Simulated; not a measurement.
# Al16P16C: the cost of one run

Method: DFT PBE, scalar-relativistic, plane waves, PAW.

2 further runs of the same task are left out: 2 set aside as unsound or not needed.

## 1. The structure to begin with

Symmetry: F-43m, No. 216, cubic system. The conventional cell has a = 5.507 Å, b = 5.507 Å, c = 5.507 Å, α = 90.00°, β = 90.00°, γ = 90.00°. Al (site symmetry -43m) has 4 P at 2.38 Å as nearest neighbours. Around P (site symmetry -43m) lie 4 Al at 2.38 Å.

As a file:

```
Al P
1.0
     0.00000    2.75367    2.75367
     2.75367    0.00000    2.75367
     2.75367    2.75367    0.00000
Al P
1 1
Direct
  0.00000 0.00000 0.00000
  0.75000 0.75000 0.75000
```

It goes back to an entry of the Materials Project.

This cell was relaxed beforehand with the same method: volume 20.88 Å³/atom, gap on the mesh 1.63 eV.

The host's static dielectric tensor, from an earlier linear-response run, has a mean of 10.38.

The perfect supercell (rows 1 1 1; 1 -3 1; 1 1 -3 in vectors of this cell) comes from an earlier run at this level (32 atoms, E(σ→0) -20708.4191 eV, gap 1.60 eV on its own mesh).

## 2. Setting up the defect

The extra atom is put at (0.250, 0.000, 0.000) of the supercell, the middle of a void of radius 2.38 Å. The other atoms start on their ideal sites. Its neighbours are 4 Al at 2.38 Å, 6 P at 2.75 Å.

## 3. Relaxing the defect, charge 0

The input, input.yaml:

```yaml
crystal:
  lattice:
    - [5.5073398859, 5.5073398859, 5.5073398859]
    - [-5.5073398859, 5.5073398859, -5.5073398859]
    - [-5.5073398859, -5.5073398859, 5.5073398859]
  atoms:
    - { symbol: Al, position: [0.5, 0.75, 0.75] }
    - { symbol: Al, position: [0.5, 0.5, 0.0] }
    - { symbol: Al, position: [0.75, 0.5, 0.75] }
    - { symbol: Al, position: [0.5, 0.25, 0.25] }
    - { symbol: Al, position: [0.75, 0.25, 0.0] }
    - { symbol: Al, position: [0.0, 0.25, 0.75] }
    - { symbol: Al, position: [0.5, 0.0, 0.5] }
    - { symbol: Al, position: [0.75, 0.0, 0.25] }
    - { symbol: Al, position: [0.0, 0.0, 0.0] }
    - { symbol: Al, position: [0.25, 0.0, 0.75] }
    - { symbol: Al, position: [0.75, 0.75, 0.5] }
    - { symbol: Al, position: [0.0, 0.75, 0.25] }
    - { symbol: Al, position: [0.25, 0.75, 0.0] }
    - { symbol: Al, position: [0.0, 0.5, 0.5] }
    - { symbol: Al, position: [0.25, 0.5, 0.25] }
    - { symbol: Al, position: [0.25, 0.25, 0.5] }
    - { symbol: P, position: [0.75, 0.0, 0.0] }
    - { symbol: P, position: [0.75, 0.75, 0.25] }
    - { symbol: P, position: [0.0, 0.75, 0.0] }
    - { symbol: P, position: [0.75, 0.5, 0.5] }
    - { symbol: P, position: [0.0, 0.5, 0.25] }
    - { symbol: P, position: [0.25, 0.5, 0.0] }
    - { symbol: P, position: [0.75, 0.25, 0.75] }
    - { symbol: P, position: [0.0, 0.25, 0.5] }
    - { symbol: P, position: [0.25, 0.25, 0.25] }
    - { symbol: P, position: [0.5, 0.25, 0.0] }
    - { symbol: P, position: [0.0, 0.0, 0.75] }
    - { symbol: P, position: [0.25, 0.0, 0.5] }
    - { symbol: P, position: [0.5, 0.0, 0.25] }
    - { symbol: P, position: [0.25, 0.75, 0.75] }
    - { symbol: P, position: [0.5, 0.75, 0.5] }
    - { symbol: P, position: [0.5, 0.5, 0.75] }
    - { symbol: C, position: [0.25, 0.0, 0.0] }
  host:
    lattice:
      - [0.0, 2.7536699429, 2.7536699429]
      - [2.7536699429, 0.0, 2.7536699429]
      - [2.7536699429, 2.7536699429, 0.0]
    atoms:
      - { symbol: Al, position: [0.0, 0.0, 0.0] }
      - { symbol: P, position: [0.75, 0.75, 0.75] }
basis:
  ecutwfc: 420
  xc_grid: 2
kpoints:
  mp_grid: { grid: [1, 1, 1], shift: [0.0, 0.0, 0.0] }
hamiltonian:
  xc: pbe
scf:
  occupations: { method: gaussian, width: 0.01 }
output:
  forces: true
  stress: false
  eigenvalues: true
  charged_corrections:
    defect_position: [0.25, 0.0, 0.0]
    epsilon: [[10.3826, 0.0, 0.0], [0.0, 10.3826, 0.0], [0.0, 0.0, 10.3826]]
relax:
  adjacent_minimum: "off"
  f_tol: 0.025
  max_steps: 45
```

The run is started by

```sh
dft run input.yaml --threads 4 --pin off --max-ram 10240MiB --backend cpu --events-out ev --progress --plain --runs-dir out
```

What time and memory should one allow on 4 threads of Intel Xeon 6975P-C (Granite Rapids), shared host?

About 6 s, with a peak of 0.69 GiB.
